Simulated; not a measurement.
# Sn: stress in a strained cell

Aim: deform Sn (equal xx and yy strain of +2 %) and compute stress, forces and field gradients with LAPW, PAW and all-electron datasets made for the crystal.

Method: DFT PBEsol, scalar-relativistic.

## Step 1: The system as given

The structure is tetragonal, space group I4/mmm (No. 139). The conventional cell has a = 3.181 Å, b = 3.181 Å, c = 5.831 Å, α = 90.00°, β = 90.00°, γ = 90.00°. Sn (site symmetry 4/mmm) has 4 Sn at 3.18 Å as nearest neighbours.

Structure file:

```cif
data_structure
_symmetry_space_group_name_H-M 'P 1'
_symmetry_Int_Tables_number 1
_cell_length_a 3.6827
_cell_length_b 3.6827
_cell_length_c 3.6827
_cell_angle_alpha 128.816
_cell_angle_beta 128.816
_cell_angle_gamma 75.306
_cell_volume 29.51
loop_
_atom_site_label
_atom_site_type_symbol
_atom_site_fract_x
_atom_site_fract_y
_atom_site_fract_z
_atom_site_occupancy
Sn1 Sn 0.00000 0.00000 0.00000 1
```

## Step 2: After the deformation

Space group I4/mmm before, I4/mmm after.

## Step 3: Full-potential LAPW

Input file input.yaml:

```yaml
crystal:
  lattice:
    - [-1.622565, 1.622565, 2.91565]
    - [1.622565, -1.622565, 2.91565]
    - [1.622565, 1.622565, -2.91565]
  atoms:
    - { symbol: Sn, position: [0.0, 0.0, 0.0] }
kpoints:
  mp_grid: { grid: [15, 15, 18] }
  band_path:
    path:
      - [0.0, 0.0, 0.0]
      - [0.0, 0.0, 0.5]
      - [0.25, 0.25, 0.25]
      - [0.0, 0.5, 0.0]
      - [0.0, 0.0, 0.0]
      - [0.5, 0.5, -0.5]
      - [0.3274236136, 0.6725763864, -0.3274236136]
      - [-0.3274236136, 0.3274236136, 0.3274236136]
      - [0.0, 0.0, 0.0]
    npoints: 5
scf:
  occupations: { method: fermi_dirac, width: 0.08 }
hamiltonian:
  xc: pbesol
  pseudopotentials: { kind: all_electron, lapw: { basis_error: 0.00025 } }
output:
  forces: true
  stress: true
  eigenvalues: true
```

Started as:

```bash
dft run input.yaml --threads 1 --pin off --max-ram 3072MiB --backend cpu --events-out ev --progress --plain --runs-dir out
```

Output, shortened:

```text
Warning: crystal.symmetry: narrowed to the stabiliser of the k-point mesh — unitary ops 16 → 4; excluded 12 operations that carry a point of the 15×15×18 mesh (shift [0, 0, 0]) off the mesh (the run samples exactly the mesh kpoints.mp_grid names, as under crystal.symmetry.detect: false, [...]
LAPW: plane waves up to 7.355 Å⁻¹, error target 2.5e-4 eV per atom; small_component_spin mean_spin; Sn in spheres of 1.623 Å, 22 of its electrons in bands, Dirac shells []
[...]
Pseudopotentials: kind: all_electron
Pseudopotential: Sn, LAPW, valence charge 22, Koelling and Harmon's equation, gaussian nucleus
Functional definition: PBEsol
[...]
Crystal: 1 atoms, lattice volume = 30.704 Å³
Basis set: ecut = 206.09583577314757 eV, 203 PW (Γ), FFT grids on a1+a3, a2+a3, a3, exchange–correlation at level 2
Bands: 15, of which v1, the nominal top of the filled ones, is band 11 counted from 1 (10 counted from 0)
Symmetry: 4 space group operations
k-points: 1088 of 4050
[...]
SCF iter   1: F=—  HF=-168014.917698 eV  |F-HF|=—  |Δ(HF+E_count)|=         —  Δρ=6.71e-3  dr2=1.27e-2  ethr=5.72e-5  ⟨swp⟩=3.2  Hψ=115250  notcnv=0
[...]
the basis was enlarged: its passes take 112.6 KiB over the memory plan, 1 of 1 planned eigensolver slots
[...]
SCF iter   8: F=-168014.902314 eV  HF=-168014.902314 eV  |F-HF|=3.14e-9  |Δ(HF+E_count)|=   2.30e-9  Δρ=5.10e-6  dr2=7.74e-9  ethr=8.46e-10  ⟨swp⟩=2.0  Hψ=47045  notcnv=0
[...]
NSCF: frozen V_eff on 41 k-points
SCF converged after 8 iterations
Free energy (F): -168014.902314 eV
[...]
E sigma→0 (E₀):  -168014.895384 eV
Entropy (-TS):   -0.013861 eV (-13.861 meV/atom)
Fermi energy:    11.617154 eV
[...]
--- Forces (eV/Å), atoms counted from 1 ---
  atom   1  Sn    -0.00000000     0.00000000     0.00000000
[...]
--- Stress (GPa, compression-positive) ---
       -4.814607       0.047695      -0.001110
        0.047695      -4.814607      -0.001110
       -0.001110      -0.001110      -6.575985
  P = ⅓ Tr σ = -5.4017 GPa (-54.017 kbar)
--- Band table (eV; the first three rows and the last of 1088) ---
  k-point 0: bands = ["-117.6394", "-73.4877", "-73.4592", "-73.4591", "-9.9027", "-9.8327", "-9.7663", "-9.7663", "-9.6915", "1.2884", "17.3468", "18.5325", "18.5326", "22.3437", "22.3969"]
[...]
```

Run time: 72 s. Hardware: 1 thread of Intel Xeon Platinum 8488C (Sapphire Rapids), shared host; peak memory 1.1 GiB.

Result: pressure -5.40 GPa; no gap.

## Step 4: PAW on the default files

Input file input.yaml:

```yaml
crystal:
  lattice:
    - [-1.622565, 1.622565, 2.91565]
    - [1.622565, -1.622565, 2.91565]
    - [1.622565, 1.622565, -2.91565]
  atoms:
    - { symbol: Sn, position: [0.0, 0.0, 0.0] }
kpoints:
  mp_grid: { grid: [15, 15, 18] }
scf:
  occupations: { method: fermi_dirac, width: 0.08 }
hamiltonian:
  xc: pbesol
  pseudopotentials: { kind: paw }
output:
  forces: true
  stress: true
  eigenvalues: true
  efg: { contact_densities: true }
```

Started as:

```bash
dft run input.yaml --threads 1 --pin off --max-ram 3072MiB --backend cpu --events-out ev --progress --plain --runs-dir out
```

Output, shortened:

```text
Warning: crystal.symmetry: narrowed to the stabiliser of the k-point mesh — unitary ops 16 → 4; excluded 12 operations that carry a point of the 15×15×18 mesh (shift [0, 0, 0]) off the mesh (the run samples exactly the mesh kpoints.mp_grid names, as under crystal.symmetry.detect: false, [...]
Sn: output.efg is read without spin–orbit coupling, which moves field gradients at and beside such atoms by some per cent and up to a factor of two; PAW files take it under magnetization.noncollinear and magnetization.spin_orbit
[...]
Pseudopotentials: kind: paw
Pseudopotential: Sn, paw, valence charge 14, recommended cutoff 420 eV (normal)
[... 1 set-up line as earlier in the session ...]
[...]
Crystal: 1 atoms, lattice volume = 30.704 Å³
Basis set: ecut = 420 eV, 605 PW (Γ), exchange–correlation on 50×50×50 points (8 copies of the dense FFT grid, shifted against one another)
Bands: 11, of which v1, the nominal top of the filled ones, is band 7 counted from 1 (6 counted from 0)
[... 1 set-up line as earlier in the session ...]
k-points: 1088 of 4050
[...]
SCF iter   6: F=-5949.654395 eV  HF=-5949.654395 eV  |F-HF|=1.25e-7  |Δ(HF+E_count)|=   9.12e-7  Δρ=1.66e-5  dr2=9.83e-8  ethr=7.14e-10  ⟨swp⟩=4.0  Hψ=54139  notcnv=0
[...]
SCF converged after 6 iterations
Free energy (F): -5949.654395 eV
[...]
E sigma→0 (E₀):  -5949.647464 eV
Entropy (-TS):   -0.013863 eV (-13.863 meV/atom)
Fermi energy:    9.016227 eV
[...]
--- Forces (eV/Å), atoms counted from 1 ---
  atom   1  Sn     0.00000000    -0.00000000     0.00000000
[...]
--- Stress (GPa, compression-positive) ---
       -4.815755       0.047520      -0.001050
        0.047520      -4.815755      -0.001050
       -0.001050      -0.001050      -6.580249
  P = ⅓ Tr σ = -5.4039 GPa (-54.039 kbar)
--- PAW observables at the nuclei: V_zz in 10²¹ V/m², potentials from the cell's mean, atoms counted from 1 ---
  atom   1  Sn V_zz =    +7.802045   η = 0.0046   by run symmetry: allowed
            electrostatic potential = -8172.269283 V   contact ρ = 1234654.505590 e/Å³
--- Band table (eV; the first three rows and the last of 1088) ---
  k-point 0: bands = ["-12.5046", "-12.4389", "-12.3714", "-12.3714", "-12.2935", "-1.3127", "14.7451", "15.9327", "15.9327", "19.7430", "19.7967"]
[...]
```

Wall time 20 s (1 thread of Intel Xeon Platinum 8488C (Sapphire Rapids), shared host); peak memory 0.67 GiB.

In short: pressure -5.40 GPa; no gap; Vzz Sn 7.8 (10²¹ V/m²).

## Step 5: Datasets made for this crystal

Changes to input.yaml since step 4:

```diff
@@ -13,3 +13,3 @@
   xc: pbesol
-  pseudopotentials: { kind: paw }
+  pseudopotentials: { kind: all_electron, datasets: crystal }
 output:
```

Started as:

```bash
dft run input.yaml --threads 1 --pin off --max-ram 3072MiB --backend cpu --events-out ev --progress --plain --runs-dir out
```

Output, shortened:

```text
Warning: crystal.symmetry: narrowed to the stabiliser of the k-point mesh — unitary ops 16 → 4; excluded 12 operations that carry a point of the 15×15×18 mesh (shift [0, 0, 0]) off the mesh (the run samples exactly the mesh kpoints.mp_grid names, as under crystal.symmetry.detect: false, [...]
Sn: output.efg is read without spin–orbit coupling, which moves field gradients at and beside such atoms by some per cent and up to a factor of two; PAW files take it under magnetization.noncollinear and magnetization.spin_orbit
[...]
[... 1 set-up line as earlier in the session ...]
Pseudopotential: Sn, paw, valence charge 14, recommended cutoff 240 eV (normal), Koelling and Harmon's equation, gaussian nucleus
[... 1 set-up line as earlier in the session ...]
[...]
Crystal: 1 atoms, lattice volume = 30.704 Å³
Basis set: ecut = 240 eV, 263 PW (Γ), exchange–correlation on 40×40×40 points (8 copies of the dense FFT grid, shifted against one another)
Bands: 11, of which v1, the nominal top of the filled ones, is band 7 counted from 1 (6 counted from 0)
[...]
Past the cutoffs: a stress includes 0.0025 GPa for waves and charges beyond them, in addition to the slope of what the spheres take
In the spheres:  the bands' charges fall short by 8.1e-7 e at most (sound up to 1e-3)
Fermi energy:    11.617179 eV
[...]
  The terms above E_closure are by the made datasets' own strengths, without shells solved beside the bands.
--- Forces (eV/Å), atoms counted from 1 ---
  atom   1  Sn    -0.00000000     0.00000000     0.00000000
[...]
--- Stress (GPa, compression-positive) ---
       -4.814518       0.047703      -0.001113
        0.047703      -4.814518      -0.001113
       -0.001113      -0.001113      -6.576009
  P = ⅓ Tr σ = -5.4017 GPa (-54.017 kbar)
--- PAW observables at the nuclei: V_zz in 10²¹ V/m², potentials from the cell's mean, atoms counted from 1 ---
  atom   1  Sn V_zz =    +7.964542   η = 0.0046   by run symmetry: allowed
            electrostatic potential = -8170.357582 V   contact ρ = 1234554.496161 e/Å³
--- Band table (eV; the first three rows and the last of 1088) ---
  k-point 0: bands = ["-9.9027", "-9.8325", "-9.7661", "-9.7661", "-9.6915", "1.2884", "17.3469", "18.5326", "18.5326", "22.3437"]
[...]
```

It took 41 s on 1 thread of Intel Xeon Platinum 8488C (Sapphire Rapids), shared host; peak memory 0.94 GiB.

In short: pressure -5.40 GPa; no gap; Vzz Sn 8.0 (10²¹ V/m²).

## Step 6: Stress and forces compared

Stress (GPa, compression positive):

```
          method     xx     yy     zz    yz    xz    xy
            LAPW  -4.81  -4.81  -6.58  0.00  0.00  0.05
             PAW  -4.82  -4.82  -6.58  0.00  0.00  0.05
crystal datasets  -4.81  -4.81  -6.58  0.00  0.00  0.05
```

| method | pressure (GPa) | Vzz Sn (10²¹ V/m²) | SCF cycles, all passes |
| --- | --- | --- | --- |
| LAPW | -5.40 | – | 8 |
| PAW | -5.40 | 7.80 | 6 |
| crystal datasets | -5.40 | 7.96 | 8 |

## Step 7: Outcome

| quantity | value |
| --- | --- |
| pressure | LAPW -5.40, PAW -5.40, crystal datasets -5.40 GPa |
| largest shear or deviatoric stress (LAPW) | 1.17 GPa |

The largest part of the stress beyond the pressure is 1.17 GPa in size, in the zz component. No run of the undeformed cell stands beside it, so the pressure holds what the given cell had before the change. PAW: stress within 0.01 GPa of LAPW. Crystal datasets: stress within 0.01 GPa of LAPW. The k mesh doesn't keep the crystal's whole symmetry, which leaves small spurious terms.
